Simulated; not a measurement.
# TiPd: a line through a two-coordinate scan

How does the energy of TiPd (Pm-3m, No. 221; 2 atoms in the cell) vary with normal strain along x, at amplitude of mode 4 (175 cm⁻¹) = −0.222 Å?

Computed with an electronic-structure code (DFT PBEsol, scalar-relativistic, plane waves, PAW, unless a step's input says otherwise).

### Step 1. The structure to begin with

The structure is cubic, space group Pm-3m (No. 221). The conventional cell has a = 3.132 Å, b = 3.132 Å, c = 3.132 Å, α = 90.00°, β = 90.00°, γ = 90.00°. Ti (site symmetry m-3m) has 8 Pd at 2.71 Å as nearest neighbours. Pd (site symmetry m-3m) is surrounded by 8 Ti at 2.71 Å.

Structure file:

```cif
data_structure
_symmetry_space_group_name_H-M 'P 1'
_symmetry_Int_Tables_number 1
_cell_length_a 3.1319
_cell_length_b 3.1319
_cell_length_c 3.1319
_cell_angle_alpha 90.000
_cell_angle_beta 90.000
_cell_angle_gamma 90.000
_cell_volume 30.72
loop_
_atom_site_label
_atom_site_type_symbol
_atom_site_fract_x
_atom_site_fract_y
_atom_site_fract_z
_atom_site_occupancy
Ti1 Ti 0.50000 0.50000 0.50000 1
Pd1 Pd 0.00000 0.00000 0.00000 1
```

It is the result of an earlier relaxation at this level (volume 15.36 Å³/atom; gap on the mesh: none (metal)).

### Step 2. Plan of the line

The energy is mapped over a normal mode and a strain (zone-centre modes of the cell shown) (x along [1 0 0], y along [0 1 0], z along [0 0 1] of the conventional cell).

First coordinate, amplitude of mode 4 (175 cm⁻¹), largest displacement in the unstrained cell: 11 values from −0.277 Å. Second coordinate, normal strain along x: 7 values from −7.00 %.

Nothing else is relaxed (the pattern is fixed in fractional coordinates). Energies count from the relaxed high-symmetry cell. Points are written as (first, second).

The modes come from a phonon run on the reference cell, made beforehand.

The patterns, per unit of each coordinate (Å):

```csv
atom,x1,y1,z1
Ti1,1.000,0.000,0.000
Pd2,-0.450,0.000,0.000
```

### Step 3. Grid point (−0.222 Å, −7.00 %)

Input file input.yaml:

```yaml
crystal:
  lattice:
    - [2.9126423994, 0.0, 0.0]
    - [0.0, 3.1318735477, 0.0]
    - [0.0, 0.0, 3.1318735477]
  atoms:
    - { symbol: Ti, position: [0.4292436311, 0.5, 0.5] }
    - { symbol: Pd, position: [0.0318257387, 0.0, 0.0] }
basis:
  ecutwfc: 520.0
kpoints:
  mp_grid: { grid: [14, 14, 14] }
hamiltonian:
  xc: pbesol
scf:
  occupations: { method: gaussian, width: 0.15 }
output:
  forces: true
  stress: true
  eigenvalues: true
```

Launch:

```sh
$ dft run input.yaml --threads 1 --pin off --max-ram 2048MiB --backend cpu --events-out ev --progress --plain --runs-dir out
```

The log of the run (excerpt; [...] marks lines left out):

```text
Warning: RAYON_NUM_THREADS=1 ignored (pool sized by the plan → 1); use --threads N
[...]
Pseudopotentials: kind: paw
Pseudopotential: Ti, paw, valence charge 12, recommended cutoff 420 eV (normal), Ti.paw
Pseudopotential: Pd, paw, valence charge 18, recommended cutoff 420 eV (normal), Pd.paw
Functional definition: PBEsol
[...]
Crystal: 2 atoms, lattice volume = 28.569 Å³
Basis set: ecut = 520 eV, 767 PW (Γ), exchange–correlation on 48×48×48 points (8 copies of the dense FFT grid, shifted against one another)
Bands: 19, of which v1, the nominal top of the filled ones, is band 15 counted from 1 (14 counted from 0)
Symmetry: 8 space group operations
Space group: P4mm (ITA 99), of the structure as read, at distance tolerance 3.1e-5 Å
k-points: 288 of 2744 (time reversal used)
[...]
SCF iter   1: F=—  HF=-9381.250597 eV  |F-HF|=—  |Δ(HF+E_count)|=         —  Δρ=1.11e-2  dr2=3.65e-2  ethr=1.77e-3  ⟨swp⟩=5.0  Hψ=22695  notcnv=0
[...]
SCF iter   6: F=-9381.243758 eV  HF=-9381.243758 eV  |F-HF|=1.01e-8  |Δ(HF+E_count)|=   7.28e-8  Δρ=7.06e-6  dr2=1.07e-8  ethr=3.33e-10  ⟨swp⟩=5.0  Hψ=21715  notcnv=0
[...]
SCF converged after 6 iterations
Free energy (F): -9381.243758 eV
[...]
E sigma→0 (E₀):  -9381.227973 eV
Entropy (-TS):   -0.031571 eV (-15.786 meV/atom)
Fermi energy:    19.440853 eV
[...]
--- Forces (eV/Å), atoms counted from 1 ---
  atom   1  Ti     1.37662564     0.00000000     0.00000000
  atom   2  Pd    -1.37658043     0.00000000     0.00000000
[...]
--- Stress (GPa, compression-positive) ---
       12.106002       0.000000       0.000000
        0.000000      22.061579       0.000000
        0.000000       0.000000      22.061579
  P = ⅓ Tr σ = 18.7431 GPa (187.431 kbar)
--- Band table (eV; the first three rows and the last of 288) ---
  k-point 0: bands = ["-66.1065", "-37.5101", "-31.8656", "-31.8656", "-31.7482", "-13.8418", "-13.8418", "-13.6273", "11.5211", "13.1968", "13.6242", "15.4192", "16.2221", "16.2221", "19.2218", "20.4148", "21.8537", "21.8537", "22.1764"]
[...]
```

Wall time 12 s (1 thread of Arm Neoverse V2, shared host); peak memory 0.49 GiB.

On the map this point reads 282 meV.

### Step 4. Point (−0.222 Å, −4.67 %)

input.yaml: that of step 3 with these lines changed.

```diff
@@ -2,3 +2,3 @@
   lattice:
-    - [2.9126423994, 0.0, 0.0]
+    - [2.985615053, 0.0, 0.0]
     - [0.0, 3.1318735477, 0.0]
@@ -20 +20,5 @@
   eigenvalues: true
+  write_density: true
+  write_potential: true
+  elf: true
+  volumetric_format: npy
```

Launch:

```sh
$ dft run input.yaml --threads 1 --pin off --max-ram 2048MiB --backend cpu --events-out ev --progress --plain --runs-dir out
```

The log of the run (excerpt; [...] marks lines left out):

```text
Warning: RAYON_NUM_THREADS=1 ignored (pool sized by the plan → 1); use --threads N
[...]
[... 4 set-up lines as earlier in the session ...]
[...]
Crystal: 2 atoms, lattice volume = 29.285 Å³
Basis set: ecut = 520 eV, 775 PW (Γ), exchange–correlation on 48×48×48 points (8 copies of the dense FFT grid, shifted against one another)
Bands: 19, of which v1, the nominal top of the filled ones, is band 15 counted from 1 (14 counted from 0)
[... 2 set-up lines as earlier in the session ...]
k-points: 288 of 2744 (time reversal used)
[...]
SCF iter   1: F=—  HF=-9381.296602 eV  |F-HF|=—  |Δ(HF+E_count)|=         —  Δρ=1.04e-2  dr2=2.94e-2  ethr=1.77e-3  ⟨swp⟩=5.0  Hψ=22539  notcnv=0
[...]
SCF iter   6: F=-9381.290529 eV  HF=-9381.290529 eV  |F-HF|=1.06e-8  |Δ(HF+E_count)|=   4.79e-8  Δρ=6.96e-6  dr2=1.27e-8  ethr=3.33e-10  ⟨swp⟩=8.0  Hψ=34227  notcnv=0
[...]
SCF converged after 6 iterations
Free energy (F): -9381.290529 eV
[...]
E sigma→0 (E₀):  -9381.274127 eV
Entropy (-TS):   -0.032805 eV (-16.403 meV/atom)
Fermi energy:    18.854873 eV
[...]
--- Forces (eV/Å), atoms counted from 1 ---
  atom   1  Ti     1.28202516     0.00000000     0.00000000
  atom   2  Pd    -1.28206653     0.00000000     0.00000000
[...]
--- Stress (GPa, compression-positive) ---
        8.827867      -0.000000       0.000000
       -0.000000      16.169823       0.000000
        0.000000       0.000000      16.169823
  P = ⅓ Tr σ = 13.7225 GPa (137.225 kbar)
--- Band table (eV; the first three rows and the last of 288) ---
  k-point 0: bands = ["-66.5850", "-38.1461", "-32.3447", "-32.3447", "-32.2299", "-14.4629", "-14.4629", "-14.3090", "11.0772", "12.8140", "13.2404", "15.0305", "15.6720", "15.6720", "18.7397", "19.7307", "21.1673", "21.1673", "21.4979"]
[...]
```

Run time: 18 s. Hardware: 1 thread of Arm Neoverse V2, shared host; peak memory 0.48 GiB.

Density in the ac plane at y = 0.000 (fractional), which holds Pd.

Values in e/Å³, 12 rows by 12 columns:
```
12.26 11.71  8.38  3.60  0.90  0.40  0.27  0.27  0.44  1.39  4.70  9.48
 7.38  6.89  4.39  1.80  0.61  0.33  0.24  0.24  0.34  0.79  2.29  5.11
 2.09  1.96  1.28  0.70  0.39  0.27  0.21  0.21  0.25  0.40  0.74  1.40
 0.61  0.61  0.51  0.38  0.28  0.22  0.18  0.18  0.19  0.25  0.35  0.49
 0.30  0.31  0.30  0.26  0.22  0.19  0.16  0.16  0.16  0.18  0.22  0.26
 0.23  0.24  0.24  0.23  0.20  0.18  0.15  0.15  0.15  0.17  0.18  0.21
 0.30  0.31  0.30  0.26  0.22  0.19  0.16  0.16  0.16  0.18  0.22  0.26
 0.61  0.61  0.51  0.38  0.28  0.22  0.18  0.18  0.19  0.25  0.35  0.49
 2.09  1.96  1.28  0.70  0.39  0.27  0.21  0.21  0.25  0.40  0.74  1.40
 7.38  6.89  4.39  1.80  0.61  0.33  0.24  0.24  0.34  0.79  2.29  5.11
12.26 11.71  8.38  3.60  0.90  0.40  0.27  0.27  0.44  1.39  4.70  9.48
13.87 13.47 10.30  4.70  1.09  0.43  0.28  0.29  0.49  1.77  6.04 11.38
```
Columns run along a and rows up along c, over one cell in 12 and 12 even steps from the bottom left corner. Atoms in the plane (fractional): Pd at (0.03, 0.00).

ELF in the same plane.

Ten even steps from '0' (0.22) to '9' (0.53):
```
3357998410011101479985
6678987310112101368998
9999875211222210146999
9998753212333211024689
7776432233444321001356
3333223344443332100012
0112234444333222210000
0112344443211222221100
1223444432100122332211
2233444321000012333222
1223444432100122332211
0112344443211222221100
0112234444333222210000
3333223344443332100012
7776432233444321001356
9998753212333211024689
9999875211222210146999
6678987310112101368998
3357998410011101479985
1136998520011001479974
```
Columns run along a and rows up along c, over one cell in 22 and 20 even steps from the bottom left corner. Atoms in the plane (fractional): Pd at (0.03, 0.00).

Both are smooth PAW fields of the valence electrons: close to the nuclei they are not physical.

Energy on the map's scale: 235 meV.

### Step 5. Grid point (−0.222 Å, −2.33 %)

input.yaml: that of step 4 with these lines changed.

```diff
@@ -2,3 +2,3 @@
   lattice:
-    - [2.985615053, 0.0, 0.0]
+    - [3.058900894, 0.0, 0.0]
     - [0.0, 3.1318735477, 0.0]
@@ -20,5 +20 @@
   eigenvalues: true
-  write_density: true
-  write_potential: true
-  elf: true
-  volumetric_format: npy
```

Launch:

```sh
$ dft run input.yaml --threads 1 --pin off --max-ram 2048MiB --backend cpu --events-out ev --progress --plain --runs-dir out
```

The log of the run (excerpt; [...] marks lines left out):

```text
[...]
SCF converged after 6 iterations
Free energy (F): -9381.322155 eV
[...]
E sigma→0 (E₀):  -9381.304221 eV
Entropy (-TS):   -0.035868 eV (-17.934 meV/atom)
Fermi energy:    18.301469 eV
[...]
--- Forces (eV/Å), atoms counted from 1 ---
  atom   1  Ti     1.19211972     0.00000000    -0.00000000
  atom   2  Pd    -1.19217000     0.00000000     0.00000000
[...]
--- Stress (GPa, compression-positive) ---
        5.286311      -0.000000      -0.000000
       -0.000000      11.052675       0.000000
       -0.000000       0.000000      11.052675
  P = ⅓ Tr σ = 9.1306 GPa (91.306 kbar)
--- Band table (eV; the first three rows and the last of 288) ---
  k-point 0: bands = ["-67.0545", "-38.7469", "-32.8109", "-32.8109", "-32.7066", "-15.0497", "-15.0497", "-14.9477", "10.6541", "12.4447", "12.8563", "14.6526", "15.1448", "15.1448", "18.2681", "19.0778", "20.5233", "20.5233", "20.8561"]
[...]
```

It took 13 s on 1 thread of Arm Neoverse V2, shared host; peak memory 0.49 GiB.

On the map this point reads 204 meV.

### Step 6. Point (−0.222 Å, 0.00 %)

input.yaml: that of step 5 with these lines changed.

```diff
@@ -2,3 +2,3 @@
   lattice:
-    - [3.058900894, 0.0, 0.0]
+    - [3.1318735477, 0.0, 0.0]
     - [0.0, 3.1318735477, 0.0]
```

Launch:

```sh
$ dft run input.yaml --threads 1 --pin off --max-ram 2048MiB --backend cpu --events-out ev --progress --plain --runs-dir out
```

The log of the run (excerpt; [...] marks lines left out):

```text
[...]
SCF converged after 6 iterations
Free energy (F): -9381.338809 eV
[...]
E sigma→0 (E₀):  -9381.318945 eV
Entropy (-TS):   -0.039728 eV (-19.864 meV/atom)
Fermi energy:    17.774243 eV
[...]
--- Forces (eV/Å), atoms counted from 1 ---
  atom   1  Ti     1.10697697     0.00000000     0.00000000
  atom   2  Pd    -1.10705801     0.00000000     0.00000000
[...]
--- Stress (GPa, compression-positive) ---
        2.261775       0.000000       0.000000
       -0.000000       6.423063       0.000000
        0.000000       0.000000       6.423063
  P = ⅓ Tr σ = 5.0360 GPa (50.360 kbar)
--- Band table (eV; the first three rows and the last of 288) ---
  k-point 0: bands = ["-67.5041", "-39.3156", "-33.2566", "-33.2566", "-33.1625", "-15.6058", "-15.6058", "-15.5465", "10.2541", "12.0913", "12.4837", "14.2895", "14.6492", "14.6492", "17.8087", "18.4569", "19.9191", "19.9191", "20.2498"]
[...]
```

Run time: 13 s. Hardware: 1 thread of Arm Neoverse V2, shared host; peak memory 0.5 GiB.

That is 187 meV from the zero.

### Step 7. Point (−0.222 Å, 2.33 %)

input.yaml: that of step 6 with these lines changed.

```diff
@@ -2,3 +2,3 @@
   lattice:
-    - [3.1318735477, 0.0, 0.0]
+    - [3.2048462014, 0.0, 0.0]
     - [0.0, 3.1318735477, 0.0]
```

Launch:

```sh
$ dft run input.yaml --threads 1 --pin off --max-ram 2048MiB --backend cpu --events-out ev --progress --plain --runs-dir out
```

The log of the run (excerpt; [...] marks lines left out):

```text
[...]
SCF converged after 6 iterations
Free energy (F): -9381.342796 eV
[...]
E sigma→0 (E₀):  -9381.321965 eV
Entropy (-TS):   -0.041662 eV (-20.831 meV/atom)
Fermi energy:    17.269333 eV
[...]
--- Forces (eV/Å), atoms counted from 1 ---
  atom   1  Ti     1.03299911     0.00000000     0.00000000
  atom   2  Pd    -1.03313484     0.00000000     0.00000000
[...]
--- Stress (GPa, compression-positive) ---
       -0.454732       0.000000       0.000000
       -0.000000       2.257941       0.000000
        0.000000       0.000000       2.257941
  P = ⅓ Tr σ = 1.3537 GPa (13.537 kbar)
--- Band table (eV; the first three rows and the last of 288) ---
  k-point 0: bands = ["-67.9352", "-39.8576", "-33.6834", "-33.6834", "-33.5996", "-16.1364", "-16.1364", "-16.1124", "9.8741", "11.7518", "12.1220", "13.9395", "14.1813", "14.1813", "17.3588", "17.8635", "19.3477", "19.3477", "19.6735"]
[...]
```

It took 13 s on 1 thread of Arm Neoverse V2, shared host; peak memory 0.5 GiB.

On the map this point reads 183 meV.

### Step 8. Point (−0.222 Å, 4.67 %)

input.yaml: that of step 7 with these lines changed.

```diff
@@ -2,3 +2,3 @@
   lattice:
-    - [3.2048462014, 0.0, 0.0]
+    - [3.2781320424, 0.0, 0.0]
     - [0.0, 3.1318735477, 0.0]
```

Launch:

```sh
$ dft run input.yaml --threads 1 --pin off --max-ram 2048MiB --backend cpu --events-out ev --progress --plain --runs-dir out
```

The log of the run (excerpt; [...] marks lines left out):

```text
[...]
SCF converged after 6 iterations
Free energy (F): -9381.334792 eV
[...]
E sigma→0 (E₀):  -9381.313923 eV
Entropy (-TS):   -0.041739 eV (-20.869 meV/atom)
Fermi energy:    16.784413 eV
[...]
--- Forces (eV/Å), atoms counted from 1 ---
  atom   1  Ti     0.96131845     0.00000000     0.00000000
  atom   2  Pd    -0.96142735    -0.00000000     0.00000000
[...]
--- Stress (GPa, compression-positive) ---
       -3.103782       0.000000       0.000000
        0.000000      -1.411245       0.000000
        0.000000       0.000000      -1.411245
  P = ⅓ Tr σ = -1.9754 GPa (-19.754 kbar)
--- Band table (eV; the first three rows and the last of 288) ---
  k-point 0: bands = ["-68.3509", "-40.3761", "-34.0941", "-34.0941", "-34.0217", "-16.6490", "-16.6452", "-16.6452", "9.5110", "11.4245", "11.7690", "13.6010", "13.7364", "13.7364", "16.9166", "17.2938", "18.8049", "18.8049", "19.1232"]
[...]
```

Run time: 16 s. Hardware: 1 thread of Arm Neoverse V2, shared host; peak memory 0.5 GiB.

Energy on the map's scale: 191 meV.

### Step 9. Point (−0.222 Å, 7.00 %)

input.yaml: that of step 8 with these lines changed.

```diff
@@ -2,3 +2,3 @@
   lattice:
-    - [3.2781320424, 0.0, 0.0]
+    - [3.351104696, 0.0, 0.0]
     - [0.0, 3.1318735477, 0.0]
```

Launch:

```sh
$ dft run input.yaml --threads 1 --pin off --max-ram 2048MiB --backend cpu --events-out ev --progress --plain --runs-dir out
```

The log of the run (excerpt; [...] marks lines left out):

```text
Warning: RAYON_NUM_THREADS=1 ignored (pool sized by the plan → 1); use --threads N
[...]
[... 4 set-up lines as earlier in the session ...]
[...]
Crystal: 2 atoms, lattice volume = 32.870 Å³
Basis set: ecut = 520 eV, 889 PW (Γ), exchange–correlation on 50×48×48 points (8 copies of the dense FFT grid, shifted against one another)
Bands: 19, of which v1, the nominal top of the filled ones, is band 15 counted from 1 (14 counted from 0)
[... 1 set-up line as earlier in the session ...]
Space group: P4mm (ITA 99), of the structure as read, at distance tolerance 3.2e-5 Å
k-points: 288 of 2744 (time reversal used)
[...]
SCF iter   1: F=—  HF=-9381.321416 eV  |F-HF|=—  |Δ(HF+E_count)|=         —  Δρ=9.87e-3  dr2=2.88e-2  ethr=1.77e-3  ⟨swp⟩=4.9  Hψ=22183  notcnv=0
[...]
SCF iter   6: F=-9381.315138 eV  HF=-9381.315138 eV  |F-HF|=1.42e-9  |Δ(HF+E_count)|=   4.69e-8  Δρ=7.36e-6  dr2=1.02e-8  ethr=3.33e-10  ⟨swp⟩=5.0  Hψ=22527  notcnv=0
[...]
SCF converged after 6 iterations
Free energy (F): -9381.315138 eV
[...]
E sigma→0 (E₀):  -9381.294697 eV
Entropy (-TS):   -0.040882 eV (-20.441 meV/atom)
Fermi energy:    16.322218 eV
[...]
--- Forces (eV/Å), atoms counted from 1 ---
  atom   1  Ti     0.88634306     0.00000000     0.00000000
  atom   2  Pd    -0.88640687    -0.00000000     0.00000000
[...]
--- Stress (GPa, compression-positive) ---
       -5.681093       0.000000       0.000000
        0.000000      -4.578581       0.000000
        0.000000       0.000000      -4.578581
  P = ⅓ Tr σ = -4.9461 GPa (-49.461 kbar)
--- Band table (eV; the first three rows and the last of 288) ---
  k-point 0: bands = ["-68.7480", "-40.8682", "-34.4858", "-34.4858", "-34.4258", "-17.1543", "-17.1291", "-17.1291", "9.1667", "11.1115", "11.4280", "13.2764", "13.3169", "13.3169", "16.4860", "16.7513", "18.2925", "18.2925", "18.6018"]
[...]
```

Run time: 15 s. Hardware: 1 thread of Arm Neoverse V2, shared host; peak memory 0.51 GiB.

That is 211 meV from the zero.

### Step 10. What came out

```
normal strain along x (%)  step  energy (meV)  slope (meV per %)  pressure (GPa)  largest force on an atom (eV/Å)
                    −7.00     3           282              −23.2            18.7                             1.38
                    −4.67     4           235              −16.9            13.7                             1.28
                    −2.33     5           204              −10.1             9.1                             1.19
                     0.00     6           187               −4.3             5.0                             1.11
                     2.33     7           183                0.9             1.4                             1.03
                     4.67     8           191                6.0            −2.0                             0.96
                     7.00     9           211               10.9            −4.9                             0.89
```

Energies count from the relaxed high-symmetry cell. Slopes come from the forces and the stress, not from differences of energies.

What this shows: Along the line the energy is lowest at 2.33 %, 183 meV from the zero. Energies and slopes round the minimum, fitted together, put the minimum at 1.938 %, with a curvature of about 2.2 meV per %². The highest point, at −7.00 %, lies 99 meV above the lowest. This is one cut through a surface in two coordinates; the map's lowest point lies off it. With the other coordinates free, the energies away from the reference would be the same or lower.
